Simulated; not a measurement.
**C2H3BCl2O2: single points with varied inputs**

Aim: run C2H3BCl2O2 under a spread of inputs, and see what each costs and gives.

Program: an electronic-structure code, Gaussian basis. Level of theory: the settings change from run to run. These are calculated values, not measurements.

### 1 The geometry

An earlier PBE0-D4 in a triple-zeta def2 set relaxation fixed the geometry.

SMILES `CC(=O)OB(Cl)Cl`, 10 atoms, charge 0, spin multiplicity 1.

Atoms are counted from 1 here; the program's logs count them from 0.

Bond lengths: C1–C2 1.490 Å, C1–H8 1.092 Å, C1–H9 1.087 Å, C1–H10 1.092 Å, C2–O3 1.188 Å, C2–O4 1.381 Å, O4–B5 1.355 Å, B5–Cl6 1.746 Å, B5–Cl7 1.743 Å. Angles: C2–C1–H8 109.5°, C2–C1–H9 109.8°, C2–C1–H10 109.5°, H8–C1–H9 110.5°, H8–C1–H10 107.2°, H9–C1–H10 110.2°, C1–C2–O3 127.2°, C1–C2–O4 110.8°, O3–C2–O4 122.0°, C2–O4–B5 127.2°, O4–B5–Cl6 117.0°, O4–B5–Cl7 123.0°, Cl6–B5–Cl7 119.9°.

### 2 wPBEh/STO-3G

Options: charge +1, multiplicity 2, relativity set to none, the search for lower states set to off.

Input file in.yaml:

```yaml
crystal:
  periodic: [false, false, false]
  atoms:
    - {symbol: C, position_ang: [0.153100, -1.622674, 0.397043]}
    - {symbol: C, position_ang: [-0.560167, -0.327729, 0.211242]}
    - {symbol: O, position_ang: [-1.594672, -0.001803, 0.695446]}
    - {symbol: O, position_ang: [0.118937, 0.481794, -0.677743]}
    - {symbol: B, position_ang: [0.228636, 1.832173, -0.636528]}
    - {symbol: Cl, position_ang: [0.722747, 2.632188, -2.107747]}
    - {symbol: Cl, position_ang: [-0.008506, 2.760952, 0.819373]}
    - {symbol: H, position_ang: [0.310147, -2.095393, -0.574268]}
    - {symbol: H, position_ang: [-0.426463, -2.272710, 1.047084]}
    - {symbol: H, position_ang: [1.139241, -1.437996, 0.828998]}
basis:
  gaussian: {orbitals: STO-3G}
total_charge: 1
magnetization: {spin_polarized: true, initial_magnetization: 1}
hamiltonian: {xc: {name: wPBEh}, pseudopotentials: {relativity: none}}
scf: {lower_state_search: off}
output: {forces: true}
```

Started as:

```bash
$ dft run in.yaml --threads 4 --pin off --events-out ev --progress --plain --max-ram 11315MiB
```

Log (excerpt; [...] marks lines left out):

```text
Functional definition: wPBEh
  name "wPBEh"
  cite "Heyd, Scuseria & Ernzerhof, J. Chem. Phys. 118, 8207 (2003) doi:10.1063/1.1564060"
  cite "Krukau, Vydrov, Izmaylov & Scuseria, J. Chem. Phys. 125, 224106 (2006) doi:10.1063/1.2404663"
  cite "Heyd & Scuseria, J. Chem. Phys. 120, 7274 (2004) doi:10.1063/1.1668634"
  cite "Ernzerhof & Perdew, J. Chem. Phys. 109, 3313 (1998) doi:10.1063/1.476928"
  cite "Perdew, Burke & Ernzerhof, Phys. Rev. Lett. 77, 3865 (1996) doi:10.1103/PhysRevLett.77.3865"
  parent pbe
[...]
597 factors; integrals over basis functions are off by at most 4.9e-5 eV
88 factors; integrals over basis functions are off by at most 1.9e-7 eV
[...]
mean field -31557.19327128 eV, -1159.7054624856 hartree, gradient 6.7e-6 eV, S^2 0.757768; 0 other end points of the search recorded, 0 dependent functions left out
[...]
reference -31557.19329548 eV, -1159.7054633748 hartree; 35, 34 occupied and 11, 12 virtual orbitals, 597 factors
Total energy: -31557.19329548 eV, -1159.7054633748 hartree
Atom 0 at     0.153100    -1.622674     0.397043 Å, force     0.228436    -1.546371     0.547140 eV/Å
Atom 1 at    -0.560167    -0.327729     0.211242 Å, force     8.034158    -2.081862    -3.830097 eV/Å
Atom 2 at    -1.594672    -0.001803     0.695446 Å, force    -8.602735     2.807833     4.101849 eV/Å
Atom 3 at     0.118937     0.481794    -0.677743 Å, force     0.200616    -0.974737    -1.160894 eV/Å
Atom 4 at     0.228636     1.832173    -0.636528 Å, force     0.015182     2.088462     0.502970 eV/Å
Atom 5 at     0.722747     2.632188    -2.107747 Å, force     0.282256    -0.075328    -0.918422 eV/Å
Atom 6 at    -0.008506     2.760952     0.819373 Å, force    -0.268866     0.108862     0.710262 eV/Å
Atom 7 at     0.310147    -2.095393    -0.574268 Å, force    -0.097778    -0.156102    -0.659259 eV/Å
Atom 8 at    -0.426463    -2.272710     1.047084 Å, force    -0.260125    -0.474961     0.369733 eV/Å
Atom 9 at     1.139241    -1.437996     0.828998 Å, force     0.468856     0.304204     0.336717 eV/Å
Dipole moment:    -0.175954    -1.378817     0.251122 e Å
Checks for a lower state left out: stability, starts, cluster_reference, orbital_swaps, neighbouring_geometries, increment
```

Run time: 1.2 s. Hardware: 4 threads of Arm Neoverse V2, shared host.

Largest force 9.936 eV/Å, ⟨S²⟩ 0.758.

### 3 CCSD/6-31G

Options: correlated electrons set to all.

in.yaml, as its differences from that of step 2:

```diff
@@ -14,7 +14,4 @@
 basis:
-  gaussian: {orbitals: STO-3G}
-total_charge: 1
-magnetization: {spin_polarized: true, initial_magnetization: 1}
-hamiltonian: {xc: {name: wPBEh}, pseudopotentials: {relativity: none}}
-scf: {lower_state_search: off}
-output: {forces: true}
+  gaussian: {orbitals: 6-31G}
+hamiltonian: {xc: {name: HF}}
+correlation: {method: ccsd, electrons: all}
```

The command is unchanged.

Log (excerpt; [...] marks lines left out):

```text
Functional definition: HF
  name "HF"
  cite "Fock, Z. Phys. 61, 126 (1930) doi:10.1007/BF01340294"
  parent pbe
[...]
906 factors; integrals over basis functions are off by at most 1.8e-4 eV
[...]
mean field -31859.96083108 eV, -1170.8319650852 hartree, gradient 2.9e-6 eV, S^2 0.000000; 0 other end points of the search recorded, 0 dependent functions left out
reference -31859.96083108 eV, -1170.8319650852 hartree; 35, 35 occupied and 42, 42 virtual orbitals, 906 factors
second order -15.44382369 eV of doubles, -0.00000000 eV of singles
cycle   1  -15.43637801 eV  change    7.4e-3 eV  update   1.3e-1
[...]
cycle  10  -16.16993920 eV  change   -5.5e-6 eV  update   1.9e-5
Total energy: -31876.13077028 eV, -1171.4261993904 hartree
```

Wall time 3.8 s (4 threads of Arm Neoverse V2, shared host); peak memory 0.39 GiB.

T1 0.011.

### 4 r2SCAN/def2-mTZVPP

This run has charge +1, multiplicity 2, atoms shaken by 0.08 Å, density fitting with def2-universal-jkfit, rVV10 dispersion.

Input file in.yaml:

```yaml
crystal:
  periodic: [false, false, false]
  atoms:
    - {symbol: C, position_ang: [0.099226, -1.637065, 0.307458]}
    - {symbol: C, position_ang: [-0.592108, -0.506291, 0.184259]}
    - {symbol: O, position_ang: [-1.539497, -0.063457, 0.592696]}
    - {symbol: O, position_ang: [0.134414, 0.439123, -0.692487]}
    - {symbol: B, position_ang: [0.205879, 1.812818, -0.757332]}
    - {symbol: Cl, position_ang: [0.780171, 2.686490, -2.091780]}
    - {symbol: Cl, position_ang: [0.139938, 2.639768, 0.845448]}
    - {symbol: H, position_ang: [0.269646, -2.086236, -0.665232]}
    - {symbol: H, position_ang: [-0.438097, -2.266873, 1.183426]}
    - {symbol: H, position_ang: [1.134157, -1.345593, 0.693210]}
basis:
  gaussian: {orbitals: def2-mTZVPP, fitting: {mean_field: def2-universal-jkfit}}
total_charge: 1
magnetization: {spin_polarized: true, initial_magnetization: 1}
hamiltonian: {xc: {name: r2SCAN}, dispersion: rvv10}
```

Launched as before.

Log (excerpt; [...] marks lines left out):

```text
Functional definition: r2SCAN+rVV10
  name "r2SCAN+rVV10"
  cite "Furness, Kaplan, Ning, Perdew & Sun, J. Phys. Chem. Lett. 11, 8208 (2020) doi:10.1021/acs.jpclett.0c02405"
  cite "Furness, Kaplan, Ning, Perdew & Sun, J. Phys. Chem. Lett. 11, 9248 (2020) doi:10.1021/acs.jpclett.0c03077"
  cite "Vydrov & Van Voorhis, J. Chem. Phys. 133, 244103 (2010) doi:10.1063/1.3521275"
  cite "Sabatini, Gorni & de Gironcoli, Phys. Rev. B 87, 041108(R) (2013) doi:10.1103/PhysRevB.87.041108"
  cite "Ning et al., Phys. Rev. B 106, 075422 (2022) doi:10.1103/PhysRevB.106.075422"
  parent "r2scan"
[...]
689 factors; integrals over basis functions are off by at most 8.8e-1 eV
[...]
mean field -31925.70234721 eV, -1173.2479212418 hartree, gradient 3.7e-6 eV, S^2 0.754364; 6 other end points of the search recorded, 0 dependent functions left out
reference -31925.70235889 eV, -1173.2479216709 hartree; 35, 34 occupied and 139, 140 virtual orbitals, 689 factors
Total energy: -31925.70235889 eV, -1173.2479216709 hartree
```

Run time: 32 s. Hardware: 4 threads of Arm Neoverse V2, shared host; peak memory 0.44 GiB.

⟨S²⟩ 0.754.

### 5 B97/pcseg-2

Set apart from the defaults: unrestricted orbitals.

Input file in.yaml:

```yaml
crystal:
  periodic: [false, false, false]
  atoms:
    - {symbol: C, position_ang: [0.153100, -1.622674, 0.397043]}
    - {symbol: C, position_ang: [-0.560167, -0.327729, 0.211242]}
    - {symbol: O, position_ang: [-1.594672, -0.001803, 0.695446]}
    - {symbol: O, position_ang: [0.118937, 0.481794, -0.677743]}
    - {symbol: B, position_ang: [0.228636, 1.832173, -0.636528]}
    - {symbol: Cl, position_ang: [0.722747, 2.632188, -2.107747]}
    - {symbol: Cl, position_ang: [-0.008506, 2.760952, 0.819373]}
    - {symbol: H, position_ang: [0.310147, -2.095393, -0.574268]}
    - {symbol: H, position_ang: [-0.426463, -2.272710, 1.047084]}
    - {symbol: H, position_ang: [1.139241, -1.437996, 0.828998]}
basis:
  gaussian: {orbitals: pcseg-2}
magnetization: {spin_polarized: true, initial_magnetization: 0}
hamiltonian: {xc: {name: B97}}
```

Launched as before.

Log (excerpt; [...] marks lines left out):

```text
Functional definition: B97
  name "B97"
  cite "Becke, J. Chem. Phys. 107, 8554 (1997) doi:10.1063/1.475007"
[...]
      + integral(e_c_pw_opposite_spin*poly(b97_u_opposite, cos0, cos1, cos2))
1508 factors; their error is unknown
[...]
mean field -31940.69478151 eV, -1173.7988830400 hartree, gradient 1.9e-5 eV, S^2 0.000000; 0 other end points of the search recorded, 0 dependent functions left out
reference -31940.69481182 eV, -1173.7988841537 hartree; 35, 35 occupied and 225, 225 virtual orbitals, 1508 factors
Total energy: -31940.69481182 eV, -1173.7988841537 hartree
```

It took 14 s on 4 threads of Arm Neoverse V2, shared host; peak memory 1.1 GiB.

⟨S²⟩ 0.000.

### 6 r2SCAN50/ANO-RCC-VTZP

This run has multiplicity 3, atoms shaken by 0.08 Å, density fitting with def2-universal-jkfit, D3(BJ) dispersion, the search for lower states set to off.

Input file in.yaml:

```yaml
crystal:
  periodic: [false, false, false]
  atoms:
    - {symbol: C, position_ang: [0.240785, -1.673073, 0.367327]}
    - {symbol: C, position_ang: [-0.572151, -0.399211, 0.193140]}
    - {symbol: O, position_ang: [-1.676714, -0.003330, 0.772019]}
    - {symbol: O, position_ang: [0.088601, 0.472306, -0.588313]}
    - {symbol: B, position_ang: [0.167659, 1.848288, -0.428253]}
    - {symbol: Cl, position_ang: [0.774922, 2.624505, -2.083594]}
    - {symbol: Cl, position_ang: [0.001289, 2.844895, 1.006966]}
    - {symbol: H, position_ang: [0.265674, -2.121896, -0.645551]}
    - {symbol: H, position_ang: [-0.438790, -2.406576, 1.052045]}
    - {symbol: H, position_ang: [1.227323, -1.631060, 0.889043]}
basis:
  gaussian: {orbitals: ANO-RCC-VTZP, fitting: {mean_field: def2-universal-jkfit}}
magnetization: {spin_polarized: true, initial_magnetization: 2}
hamiltonian: {xc: {name: r2SCAN50}, dispersion: d3bj}
scf: {lower_state_search: off}
```

Same command.

Log (excerpt; [...] marks lines left out):

```text
Warning: the engine holds no damping parameters fitted to this dispersion correction and functional, so the run takes those fitted to r2scan50 beside the three-body term, which d3bj leaves out (hamiltonian.dispersion, under Limitations)
Functional definition: r2SCAN50
  name "r2SCAN50"
  cite "Bursch, Neugebauer, Ehlert & Grimme, J. Chem. Phys. 156, 134105 (2022) doi:10.1063/5.0086040"
  cite "Furness, Kaplan, Ning, Perdew & Sun, J. Phys. Chem. Lett. 11, 8208 (2020) doi:10.1021/acs.jpclett.0c02405"
  cite "Furness, Kaplan, Ning, Perdew & Sun, J. Phys. Chem. Lett. 11, 9248 (2020) doi:10.1021/acs.jpclett.0c03077"
  parent r2scan
[...]
689 factors; integrals over basis functions are off by at most 9.1e-1 eV
[...]
mean field -32015.22849191 eV, -1176.5379463763 hartree, gradient 6.1e-6 eV, S^2 2.014137; 0 other end points of the search recorded, 0 dependent functions left out
reference -32015.22850855 eV, -1176.5379469878 hartree; 36, 34 occupied and 224, 226 virtual orbitals, 689 factors
Total energy: -32015.32186047 eV, -1176.5413776075 hartree
Relativity: scalar
Checks for a lower state left out: stability, starts, cluster_reference, orbital_swaps, neighbouring_geometries, increment
```

Run time: 20 s. Hardware: 4 threads of Arm Neoverse V2, shared host; peak memory 0.67 GiB.

⟨S²⟩ 2.014.

### 7 MP2/def2-SVPD

This run has unrestricted orbitals, correlated electrons set to all.

Input file in.yaml:

```yaml
crystal:
  periodic: [false, false, false]
  atoms:
    - {symbol: C, position_ang: [0.153100, -1.622674, 0.397043]}
    - {symbol: C, position_ang: [-0.560167, -0.327729, 0.211242]}
    - {symbol: O, position_ang: [-1.594672, -0.001803, 0.695446]}
    - {symbol: O, position_ang: [0.118937, 0.481794, -0.677743]}
    - {symbol: B, position_ang: [0.228636, 1.832173, -0.636528]}
    - {symbol: Cl, position_ang: [0.722747, 2.632188, -2.107747]}
    - {symbol: Cl, position_ang: [-0.008506, 2.760952, 0.819373]}
    - {symbol: H, position_ang: [0.310147, -2.095393, -0.574268]}
    - {symbol: H, position_ang: [-0.426463, -2.272710, 1.047084]}
    - {symbol: H, position_ang: [1.139241, -1.437996, 0.828998]}
basis:
  gaussian: {orbitals: def2-SVPD}
magnetization: {spin_polarized: true, initial_magnetization: 0}
hamiltonian: {xc: {name: HF}}
correlation: {method: mp2, electrons: all}
```

Launched as before.

Log:

```text
Functional definition: HF
  name "HF"
  cite "Fock, Z. Phys. 61, 126 (1930) doi:10.1007/BF01340294"
  parent pbe
  exchange = exact_x
  correlation = 0
1774 factors; integrals over basis functions are off by at most 9.6e-4 eV
mean field evaluation 1: about -31848.4897 eV, gradient 3.3e1 eV
mean field evaluation 2: about -31848.5935 eV, gradient 3.3e1 eV
mean field evaluation 4: about -31853.2718 eV, gradient 3.4e0 eV
mean field evaluation 8: about -31853.3660 eV, gradient 3.7e-1 eV
mean field -31853.36822614 eV, -1170.5896913220 hartree, gradient 7.7e-6 eV, S^2 0.000000; 0 other end points of the search recorded, 0 dependent functions left out
reference -31853.36822614 eV, -1170.5896913220 hartree; 35, 35 occupied and 149, 149 virtual orbitals, 1774 factors
second order -28.88124308 eV of doubles, -0.00000000 eV of singles
Total energy: -31882.24946921 eV, -1171.6510574286 hartree
```

It took 6.5 s on 4 threads of Arm Neoverse V2, shared host; peak memory 0.72 GiB.

⟨S²⟩ 0.000.

### 8 SVWN5/def2-TZVP

This run has unrestricted orbitals, atoms shaken by 0.08 Å, a grid of angular degree 23, finite nuclei.

Input file in.yaml:

```yaml
crystal:
  periodic: [false, false, false]
  atoms:
    - {symbol: C, position_ang: [0.112288, -1.662017, 0.358523]}
    - {symbol: C, position_ang: [-0.667732, -0.286114, 0.095918]}
    - {symbol: O, position_ang: [-1.646516, 0.085534, 0.623341]}
    - {symbol: O, position_ang: [-0.046103, 0.605200, -0.665515]}
    - {symbol: B, position_ang: [0.116583, 1.795762, -0.630377]}
    - {symbol: Cl, position_ang: [0.682499, 2.610004, -2.167571]}
    - {symbol: Cl, position_ang: [0.045914, 2.713379, 0.797195]}
    - {symbol: H, position_ang: [0.229827, -2.162598, -0.658303]}
    - {symbol: H, position_ang: [-0.547425, -2.238382, 1.108788]}
    - {symbol: H, position_ang: [1.139590, -1.331095, 0.905763]}
basis:
  gaussian: {orbitals: def2-TZVP, final_grid: {core_spheres: 8, valence_spheres: 7, degree: 23}, nuclear_model: gaussian}
magnetization: {spin_polarized: true, initial_magnetization: 0}
hamiltonian: {xc: {name: SVWN5}}
```

Same command.

Log:

```text
Functional definition: SVWN5
  name "SVWN5"
  cite "Dirac, Proc. Camb. Phil. Soc. 26, 376 (1930) doi:10.1017/S0305004100016108"
  cite "Slater, Phys. Rev. 81, 385 (1951) doi:10.1103/PhysRev.81.385"
  cite "Vosko, Wilk & Nusair, Can. J. Phys. 58, 1200 (1980) doi:10.1139/p80-159"
  exchange = slater_x
  correlation = vwn5_c
1475 factors; their error is unknown
mean field evaluation 1: about -31796.6576 eV, gradient 5.7e1 eV
mean field evaluation 2: about -31769.9176 eV, gradient 9.8e1 eV
mean field evaluation 4: about -31808.1903 eV, gradient 9.1e0 eV
mean field evaluation 8: about -31808.5238 eV, gradient 2.9e-1 eV
mean field evaluation 16: about -31808.5044 eV, gradient 5.4e-4 eV
mean field -31808.50444065 eV, -1168.9409776153 hartree, gradient 3.7e-5 eV, S^2 0.000000; 0 other end points of the search recorded, 0 dependent functions left out
reference -31808.50448312 eV, -1168.9409791759 hartree; 35, 35 occupied and 212, 212 virtual orbitals, 1475 factors
Total energy: -31808.50448312 eV, -1168.9409791759 hartree
```

Wall time 1.8 s (4 threads of Arm Neoverse V2, shared host); peak memory 0.38 GiB.

⟨S²⟩ 0.000.

### 9 B97M-V/aug-cc-pVDZ

Options: charge -1, multiplicity 2, density fitting with def2-universal-jkfit.

Input file in.yaml:

```yaml
crystal:
  periodic: [false, false, false]
  atoms:
    - {symbol: C, position_ang: [0.153100, -1.622674, 0.397043]}
    - {symbol: C, position_ang: [-0.560167, -0.327729, 0.211242]}
    - {symbol: O, position_ang: [-1.594672, -0.001803, 0.695446]}
    - {symbol: O, position_ang: [0.118937, 0.481794, -0.677743]}
    - {symbol: B, position_ang: [0.228636, 1.832173, -0.636528]}
    - {symbol: Cl, position_ang: [0.722747, 2.632188, -2.107747]}
    - {symbol: Cl, position_ang: [-0.008506, 2.760952, 0.819373]}
    - {symbol: H, position_ang: [0.310147, -2.095393, -0.574268]}
    - {symbol: H, position_ang: [-0.426463, -2.272710, 1.047084]}
    - {symbol: H, position_ang: [1.139241, -1.437996, 0.828998]}
basis:
  gaussian: {orbitals: aug-cc-pVDZ, fitting: {mean_field: def2-universal-jkfit}}
total_charge: -1
magnetization: {spin_polarized: true, initial_magnetization: 1}
hamiltonian: {xc: {name: B97M-V}}
output: {forces: true}
```

Same command.

Log (excerpt; [...] marks lines left out):

```text
Functional definition: B97M-V
  name "B97M-V"
  cite "Mardirossian & Head-Gordon, J. Chem. Phys. 142, 074111 (2015) doi:10.1063/1.4907719"
  cite "Becke, J. Chem. Phys. 107, 8554 (1997) doi:10.1063/1.475007"
  cite "Vydrov & Van Voorhis, J. Chem. Phys. 133, 244103 (2010) doi:10.1063/1.3521275"
  # Of w^i u^j: cxij and so on, Table III.
[...]
  gx(w, u) = cx00 + cx01*u + cx02*u^2 + (cx10 + cx11*u)*w
  gss(w, u) = css00 + css02*u^2 + css10*w + (css32*w^3 + css42*w^4)*u^2
  gos(w, u) = cos00 + cos01*u + cos03*u^3 + cos10*w + cos32*w^3*u^2
[...]
      + integral(e_c_pw_mod_opposite_spin*gos(b97_w_opposite, b97_u_opposite)) + vv10(b, c)
689 factors; integrals over basis functions are off by at most 2.4e-1 eV
[...]
mean field -31936.40296721 eV, -1173.6411617734 hartree, gradient 1.4e-5 eV, S^2 0.753118; 8 other end points of the search recorded, 0 dependent functions left out
[...]
Atom 0 at     0.153100    -1.622674     0.397043 Å, force    -0.019517     0.399759     0.064525 eV/Å
Atom 1 at    -0.560167    -0.327729     0.211242 Å, force     1.801468    -0.378156    -0.052965 eV/Å
Atom 2 at    -1.594672    -0.001803     0.695446 Å, force    -1.836106     0.504807     0.643277 eV/Å
Atom 3 at     0.118937     0.481794    -0.677743 Å, force     0.473844    -0.439025    -0.236253 eV/Å
Atom 4 at     0.228636     1.832173    -0.636528 Å, force    -0.969783    -0.236670    -0.172149 eV/Å
Atom 5 at     0.722747     2.632188    -2.107747 Å, force     0.456758     0.353517    -0.567957 eV/Å
Atom 6 at    -0.008506     2.760952     0.819373 Å, force     0.120053     0.327320     0.629030 eV/Å
Atom 7 at     0.310147    -2.095393    -0.574268 Å, force     0.105220    -0.285519    -0.365952 eV/Å
Atom 8 at    -0.426463    -2.272710     1.047084 Å, force    -0.078348    -0.139789     0.091162 eV/Å
Atom 9 at     1.139241    -1.437996     0.828998 Å, force    -0.053589    -0.106244    -0.032717 eV/Å
Dipole moment:    -0.079643     0.986879     0.038396 e Å
```

Wall time 76 s (4 threads of Arm Neoverse V2, shared host); peak memory 0.69 GiB.

Largest force 2.010 eV/Å, ⟨S²⟩ 0.753.

### 10 B3LYP5/STO-3G

This run has density fitting with def2-universal-jkfit, a point charge of 1.00 e beside it.

in.yaml, as its differences from that of step 9:

```diff
@@ -14,6 +14,3 @@
 basis:
-  gaussian: {orbitals: aug-cc-pVDZ, fitting: {mean_field: def2-universal-jkfit}}
-total_charge: -1
-magnetization: {spin_polarized: true, initial_magnetization: 1}
-hamiltonian: {xc: {name: B97M-V}}
-output: {forces: true}
+  gaussian: {orbitals: STO-3G, fitting: {mean_field: def2-universal-jkfit}, point_charges: [{charge: 1.00, position_ang: [3.916, -0.788, -0.899]}]}
+hamiltonian: {xc: {name: B3LYP5}}
```

Launched as before.

Log (excerpt; [...] marks lines left out):

```text
Functional definition: B3LYP5
  name "B3LYP5"
  cite "Stephens, Devlin, Chabalowski & Frisch, J. Phys. Chem. 98, 11623 (1994) doi:10.1021/j100096a001"
  cite "Becke, Phys. Rev. A 38, 3098 (1988) doi:10.1103/PhysRevA.38.3098"
  cite "Lee, Yang & Parr, Phys. Rev. B 37, 785 (1988) doi:10.1103/PhysRevB.37.785"
  cite "Vosko, Wilk & Nusair, Can. J. Phys. 58, 1200 (1980) doi:10.1139/p80-159"
[...]
689 factors; integrals over basis functions are off by at most 9.1e-3 eV
[...]
mean field -31570.61278442 eV, -1160.1986204974 hartree, gradient 2.4e-5 eV, S^2 0.000000; 0 other end points of the search recorded, 0 dependent functions left out
reference -31570.61298868 eV, -1160.1986280039 hartree; 35, 35 occupied and 11, 11 virtual orbitals, 689 factors
Total energy: -31570.61298868 eV, -1160.1986280039 hartree
```

Run time: 0.55 s. Hardware: 4 threads of Arm Neoverse V2, shared host.

### 11 The runs in one table

```
                level  charge  multiplicity               geometry  functions  energy (eV)    time
         wPBEh/STO-3G       1             2                relaxed         46   -31557.193   1.2 s
           CCSD/6-31G       0             1                relaxed         77   -31876.131   3.8 s
   r2SCAN/def2-mTZVPP       1             2                 shaken        174   -31925.702    32 s
          B97/pcseg-2       0             1                relaxed        260   -31940.695    14 s
r2SCAN50/ANO-RCC-VTZP       0             3                 shaken        260   -32015.322    20 s
        MP2/def2-SVPD       0             1                relaxed        184   -31882.249   6.5 s
      SVWN5/def2-TZVP       0             1                 shaken        247   -31808.504   1.8 s
   B97M-V/aug-cc-pVDZ      -1             2                relaxed        196   -31936.403    76 s
        B3LYP5/STO-3G       0             1  relaxed, point charge         46   -31570.613  0.55 s
```

### 12 Summary of results

| quantity | value |
| --- | --- |
| runs | 9 |
| quickest | B3LYP5/STO-3G, 0.55 s |
| slowest | B97M-V/aug-cc-pVDZ, 76 s |
| spread of total energies, same state and geometry | 64.6 eV |

**Reading.** Run time spans a factor of 137, from B3LYP5/STO-3G to B97M-V/aug-cc-pVDZ. The jobs differ in tasks and options as well as level. 
